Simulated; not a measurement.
# NaGeH (singlet): correlated methods under varied settings at angle Na2–Ge1–H3 = 140.4°

Aim: run NaGeH (singlet) at one geometry under a spread of methods and options, and see what each costs and gives.

Method: the settings change from run to run; program: unnamed code, Gaussian basis.

28 further runs of the same task are left out: 16 for a known fault of the program, 10 that didn't finish, 2 set aside as unsound or not needed. Runs told in other sessions of the task aren't counted.

### Step 1. The system

The geometry derives from a PBE0/def2-TZVP stationary point (not a proven minimum). One angle is set to the value named; bond lengths are kept. No spin-orbit coupling is included. The filled d shell of Ge may be among the frozen orbitals whatever the setting's name suggests.

3 atoms, charge 0, spin multiplicity 1.

Atoms are counted from 1 here; the program's logs count them from 0.

Bond lengths: Ge1–H3 1.609 Å.

### Step 2. MP2 on RHF/cc-pVDZ

in.yaml

```yaml
crystal:
  periodic: [false, false, false]
  atoms:
    - {symbol: Ge, position_ang: [0.000000, -0.060712, 0.645385]}
    - {symbol: Na, position_ang: [0.000000, -1.349126, -1.943790]}
    - {symbol: H, position_ang: [0.000000, 1.409838, 1.298405]}
basis:
  gaussian: {orbitals: cc-pVDZ}
magnetization: {spin_polarized: false}
correlation: {method: mp2, electrons: outside_noble_gas}
scf: {lower_state_search: full}
output: {forces: true}
```

Launch:

```sh
> dft run in.yaml --threads 1 --pin off --events-out ev --progress --plain --max-ram 2393MiB
```

Output:

```text
Functional definition: HF
  name "HF"
  cite "Fock, Z. Phys. 61, 126 (1930) doi:10.1007/BF01340294"
  parent pbe
  exchange = exact_x
  correlation = 0
539 factors; integrals over basis functions are off by at most 1.2e-3 eV
mean field evaluation 1: about -60890.7549 eV, gradient 5.6e0 eV
mean field evaluation 2: about -60890.7609 eV, gradient 5.6e0 eV
mean field evaluation 4: about -60890.9835 eV, gradient 5.0e-1 eV
mean field evaluation 8: about -60890.9866 eV, gradient 3.2e-3 eV
mean field evaluation 16: about -60890.3736 eV, gradient 5.4e-1 eV
mean field evaluation 32: about -60890.3800 eV, gradient 5.4e-5 eV
mean field evaluation 64: about -60890.9865 eV, gradient 6.5e-2 eV
mean field evaluation 96: about -60890.3800 eV, gradient 6.7e-4 eV
mean field -60890.98657425 eV, -2237.7024832105 hartree, gradient 1.7e-6 eV, S^2 0.000000; 9 other end points of the search recorded, 0 dependent functions left out; unrestricted orbitals would lower it
19 core orbitals not correlated: weight in the atoms' cores, before any rotation towards them, 1.000 or more for the frozen orbitals, at most 0.000 for the correlated occupied ones
reference -60890.98657425 eV, -2237.7024832105 hartree; 3, 3 occupied and 28, 28 virtual orbitals, 539 factors
second order -2.28902621 eV of doubles, -0.00000000 eV of singles
the calculation of the forces begins
Total energy: -60893.27560046 eV, -2237.7866033722 hartree
Atom 0 at     0.000000    -0.060712     0.645385 Å, force    -0.000000    -0.148445     0.746093 eV/Å
Atom 1 at     0.000000    -1.349126    -1.943790 Å, force     0.000000     0.280287    -0.103430 eV/Å
Atom 2 at     0.000000     1.409838     1.298405 Å, force     0.000000    -0.131842    -0.642663 eV/Å
Dipole moment:     0.000000    -0.845504    -0.962815 e Å
```

Run time: 2.4 s. Hardware: 1 thread of Arm Neoverse V1, shared host.

### Step 3. MP2 on UHF/def2-SVP

in.yaml

```yaml
crystal:
  periodic: [false, false, false]
  atoms:
    - {symbol: Ge, position_ang: [0.000000, -0.060712, 0.645385]}
    - {symbol: Na, position_ang: [0.000000, -1.349126, -1.943790]}
    - {symbol: H, position_ang: [0.000000, 1.409838, 1.298405]}
basis:
  gaussian: {orbitals: def2-SVP}
magnetization: {spin_polarized: true, initial_magnetization: 0}
hamiltonian: {pseudopotentials: {relativity: scalar}}
correlation: {method: mp2, electrons: valence}
output: {forces: true}
```

The command is unchanged.

Output, shortened:

```text
Functional definition: HF
  name "HF"
  cite "Fock, Z. Phys. 61, 126 (1930) doi:10.1007/BF01340294"
  parent pbe
[...]
499 factors; integrals over basis functions are off by at most 1.3e-3 eV
[...]
mean field -61355.30397024 eV, -2254.7658327876 hartree, gradient 1.9e-6 eV, S^2 1.004167; 20 other end points of the search recorded, 0 dependent functions left out
10 core orbitals not correlated: weight in the atoms' cores, before any rotation towards them, 1.000 or more for the frozen orbitals, at most 0.000 for the correlated occupied ones
reference -61355.30397024 eV, -2254.7658327876 hartree; 12, 12 occupied and 30, 30 virtual orbitals, 499 factors
second order -5.57621157 eV of doubles, -0.00000000 eV of singles
[...]
Total energy: -61360.88018181 eV, -2254.9707547833 hartree
Relativity: scalar
Atom 0 at     0.000000    -0.060712     0.645385 Å, force    -0.000000     0.276229     0.148753 eV/Å
Atom 1 at     0.000000    -1.349126    -1.943790 Å, force     0.000000     0.289213     0.325964 eV/Å
Atom 2 at     0.000000     1.409838     1.298405 Å, force     0.000000    -0.565442    -0.474717 eV/Å
Dipole moment:    -0.000000    -0.931039    -1.476876 e Å
```

Wall time 7 s (1 thread of Arm Neoverse V1, shared host).

From the report: ⟨S²⟩ of the determinant 1.004 (pure singlet: 0.00). The determinant of MP2 (⟨S²⟩ 1.00) is far from a pure spin state, so its energy mixes those of several spin states; that is harmless only where they are near-degenerate.

### Step 4. BCCD(T) on UHF/def2-SVP

Edit in.yaml of step 3 so:

```diff
@@ -9,4 +9,5 @@
 magnetization: {spin_polarized: true, initial_magnetization: 0}
-hamiltonian: {pseudopotentials: {relativity: scalar}}
-correlation: {method: mp2, electrons: valence}
+correlation: {method: bccd_t, electrons: outside_noble_gas}
+accuracy: high
+scf: {lower_state_search: off}
 output: {forces: true}
```

Same command.

Output, shortened:

```text
Functional definition: HF
  name "HF"
  cite "Fock, Z. Phys. 61, 126 (1930) doi:10.1007/BF01340294"
  parent pbe
[...]
895 factors; integrals over basis functions are off by at most 4.7e-9 eV
[...]
mean field -60883.82870510 eV, -2237.4394363713 hartree, gradient 2.8e-8 eV, S^2 1.006714; 2 other end points of the search recorded, 0 dependent functions left out
19 core orbitals not correlated: weight in the atoms' cores, before any rotation towards them, 1.000 or more for the frozen orbitals, at most 0.000 for the correlated occupied ones
reference -60883.82870510 eV, -2237.4394363713 hartree; 3, 3 occupied and 30, 30 virtual orbitals, 895 factors
second order -1.91523084 eV of doubles, -0.00000000 eV of singles
cycle   1  -2.32316504 eV  change   -4.1e-1 eV  update   6.2e-2
[...]
cycle  36  -2.56727684 eV  change  -2.4e-10 eV  update  7.2e-10
perturbative correction -0.12552363 eV, -0.0046129082 hartree
[...]
Total energy: -60886.52150557 eV, -2237.5383949631 hartree
Atom 0 at     0.000000    -0.060712     0.645385 Å, force     0.000000     0.047997    -0.039337 eV/Å
Atom 1 at     0.000000    -1.349126    -1.943790 Å, force    -0.000000     0.235423     0.308985 eV/Å
Atom 2 at     0.000000     1.409838     1.298405 Å, force    -0.000000    -0.283420    -0.269648 eV/Å
Dipole moment:     0.000000    -0.924941    -1.518858 e Å
Checks for a lower state left out: starts, cluster_reference, orbital_swaps, neighbouring_geometries, increment
```

Wall time 8 s (1 thread of Arm Neoverse V1, shared host).

From the report: ⟨S²⟩ of the determinant 1.007 (pure singlet: 0.00); correlation -2.6928 eV; largest double amplitude 0.13. The determinant of BCCD(T) (⟨S²⟩ 1.01) is far from a pure spin state, so its energy mixes those of several spin states; that is harmless only where they are near-degenerate.

### Step 5. NEVPT2(2,4)/6-31G*

in.yaml

```yaml
crystal:
  periodic: [false, false, false]
  atoms:
    - {symbol: Ge, position_ang: [0.000000, -0.060712, 0.645385]}
    - {symbol: Na, position_ang: [0.000000, -1.349126, -1.943790]}
    - {symbol: H, position_ang: [0.000000, 1.409838, 1.298405]}
basis:
  gaussian: {orbitals: "6-31G*"}
correlation: {method: sc_nevpt2, electrons: outside_noble_gas, active_space: {window: {electrons: 2, orbitals: 4}, states: [{multiplicity: 1, weights: [0.5, 1, 1, 1]}, {multiplicity: 3, weights: [1]}]}}
```

Same command.

Output, shortened:

```text
Functional definition: HF
  name "HF"
  cite "Fock, Z. Phys. 61, 126 (1930) doi:10.1007/BF01340294"
  parent pbe
[...]
866 factors; integrals over basis functions are off by at most 1.4e-7 eV
[...]
mean field -60883.72055490 eV, -2237.4354619244 hartree, gradient 1.3e-6 eV, S^2 0.000000; 7 other end points of the search recorded, 0 dependent functions left out; unrestricted orbitals would lower it
reference -60883.72055490 eV, -2237.4354619244 hartree; 22, 22 occupied and 34, 34 virtual orbitals, 866 factors
state -60884.00590860 eV, -2237.4459484797 hartree
state -60883.90514107 eV, -2237.4422453413 hartree
state -60883.22538796 eV, -2237.4172648751 hartree
state -60882.94128794 eV, -2237.4068243920 hartree
state -60884.00590860 eV, -2237.4459484797 hartree; corrected -60886.02428620 eV, -2237.5201224882 hartree
state -60883.90514107 eV, -2237.4422453413 hartree; corrected -60885.88820358 eV, -2237.5151215443 hartree
state -60883.22538796 eV, -2237.4172648751 hartree; corrected -60885.14758611 eV, -2237.4879043544 hartree
state -60882.94128794 eV, -2237.4068243920 hartree; corrected -60884.82645679 eV, -2237.4761030695 hartree
state -60884.67772923 eV, -2237.4706374324 hartree
state -60884.67772923 eV, -2237.4706374324 hartree; corrected -60886.65391855 eV, -2237.5432610503 hartree
Total energy: -60885.67295736 eV, -2237.5072113917 hartree
```

Wall time 7.5 s (1 thread of Arm Neoverse V1, shared host).

From the report: 8 determinants; active occupations (of the averaged states) 1.00, 0.70, 0.28, 0.02.

### Step 6. HF/def2-mTZVP

in.yaml

```yaml
crystal:
  periodic: [false, false, false]
  atoms:
    - {symbol: Ge, position_ang: [0.000000, -0.060712, 0.645385]}
    - {symbol: Na, position_ang: [0.000000, -1.349126, -1.943790]}
    - {symbol: H, position_ang: [0.000000, 1.409838, 1.298405]}
basis:
  gaussian: {orbitals: def2-mTZVP}
magnetization: {spin_polarized: true, initial_magnetization: 0}
hamiltonian: {xc: hf, pseudopotentials: {relativity: none}}
output: {orbitals: {seedname: orbitals}}
```

The command is unchanged.

Output, shortened:

```text
Functional definition: HF
  name "HF"
  cite "Fock, Z. Phys. 61, 126 (1930) doi:10.1007/BF01340294"
  parent pbe
[...]
535 factors; integrals over basis functions are off by at most 4.4e-4 eV
[...]
mean field -60892.38998936 eV, -2237.7540577648 hartree, gradient 4.0e-6 eV, S^2 0.994077; 6 other end points of the search recorded, 0 dependent functions left out
reference -60892.38998936 eV, -2237.7540577648 hartree; 22, 22 occupied and 31, 31 virtual orbitals, 535 factors
Total energy: -60892.38998936 eV, -2237.7540577648 hartree
```

Wall time 4.1 s (1 thread of Arm Neoverse V1, shared host).

From the report: ⟨S²⟩ of the determinant 0.994 (pure singlet: 0.00). The determinant of HF (⟨S²⟩ 0.99) is far from a pure spin state, so its energy mixes those of several spin states; that is harmless only where they are near-degenerate.

### Step 7. BCCD on UHF/aug-cc-pVDZ

in.yaml

```yaml
crystal:
  periodic: [false, false, false]
  atoms:
    - {symbol: Ge, position_ang: [0.000000, -0.060712, 0.645385]}
    - {symbol: Na, position_ang: [0.000000, -1.349126, -1.943790]}
    - {symbol: H, position_ang: [0.000000, 1.409838, 1.298405]}
basis:
  gaussian: {orbitals: aug-cc-pVDZ, fitting: {mean_field: def2-universal-jkfit}}
magnetization: {spin_polarized: true, initial_magnetization: 0}
correlation: {method: bccd, electrons: outside_noble_gas, diis_vectors: 1}
accuracy: high
output: {forces: true}
```

Launched as before.

Output, shortened:

```text
Functional definition: HF
  name "HF"
  cite "Fock, Z. Phys. 61, 126 (1930) doi:10.1007/BF01340294"
  parent pbe
[...]
396 factors; integrals over basis functions are off by at most 4.2e-1 eV
[...]
mean field -60891.84351433 eV, -2237.7339751778 hartree, gradient 2.4e-8 eV, S^2 1.011401; 26 other end points of the search recorded, 0 dependent functions left out
determinant -60891.84351433 eV, -2237.7339751778 hartree, with singles and doubles -60894.53772493 eV, -2237.8329855909 hartree
determinant -60891.81904547 eV, -2237.7330759638 hartree, with singles and doubles -60894.51271605 eV, -2237.8320665317 hartree
determinant -60891.20149749 eV, -2237.7103814939 hartree, with singles and doubles -60894.11286057 eV, -2237.8173721138 hartree
determinant -60890.55656378 eV, -2237.6866806173 hartree, with singles and doubles -60893.05022434 eV, -2237.7783209527 hartree
[...]
reference -60891.84351433 eV, -2237.7339751778 hartree; 3, 3 occupied and 50, 50 virtual orbitals, 396 factors
second order -2.02842455 eV of doubles, -0.00000000 eV of singles
cycle   1  -2.69939498 eV  change    2.0e-3 eV  update   3.1e-3
[...]
the amplitudes didn't converge, or were refused; trying again from first-order amplitudes
[...]
cycle 144  -2.70251026 eV  change  -5.8e-11 eV  update  2.4e-10
WARN: the results are in doubt because among natural orbitals full CI differs from the method by +0.275 eV
[...]
Total energy: -60894.54602459 eV, -2237.8332905979 hartree
Atom 0 at     0.000000    -0.060712     0.645385 Å, force    -0.000000    -0.032980     0.028280 eV/Å
Atom 1 at     0.000000    -1.349126    -1.943790 Å, force     0.000000     0.211164     0.225269 eV/Å
Atom 2 at     0.000000     1.409838     1.298405 Å, force     0.000000    -0.178183    -0.253549 eV/Å
Dipole moment:    -0.000000    -0.964643    -1.549369 e Å
In doubt: among natural orbitals full CI differs from the method by +0.275 eV
```

Wall time 64 s (1 thread of Arm Neoverse V1, shared host); peak memory 0.29 GiB.

From the report: ⟨S²⟩ of the determinant 1.011 (pure singlet: 0.00); correlation -2.7025 eV; largest double amplitude 0.08. The determinant of BCCD (⟨S²⟩ 1.01) is far from a pure spin state, so its energy mixes those of several spin states; that is harmless only where they are near-degenerate. Mind the lines of doubt at the end of the log.

### Step 8. The runs in one table

Where basis and cores are those of an earlier RCCSDTQ/cc-pVDZ run (-60894.1266 eV), and the records show the same count of frozen orbitals and kind of state, the miss against it is given; a blank cell means that this couldn't be shown. † marks a result that the program doubts.

```tsv
level	correlated	functions	energy (eV)	from RCCSDTQ (meV)	time
MP2 on RHF/cc-pVDZ	outside noble gas	50	-60893.2756	851.0	2.4 s
MP2 on UHF/def2-SVP (relativity set)	valence	52	-61360.8802		7 s
BCCD(T) on UHF/def2-SVP	outside noble gas	52	-60886.5215		8 s
NEVPT2(2,4)/6-31G* (mean of several states)	outside noble gas	56	-60885.6730		7.5 s
HF/def2-mTZVP		53	-60892.3900		4.1 s
BCCD on UHF/aug-cc-pVDZ †	outside noble gas	72	-60894.5460		64 s
```

### Step 9. Outcome

| quantity | value |
| --- | --- |
| runs | 6 |
| quickest | MP2 on RHF/cc-pVDZ, 2.4 s |
| slowest | BCCD on UHF/aug-cc-pVDZ †, 64 s |

**Reading.** Total energies in different bases, with other cores or another treatment of relativity can't be set against each other. «valence» and «outside noble gas» are the program's key words; the logs give how many orbitals each freezes, and for Ga to Kr the 3d shell needn't follow the word's plain sense. BCCD on UHF/aug-cc-pVDZ † took 27 times as long as MP2 on RHF/cc-pVDZ; the jobs differ in more than the method.
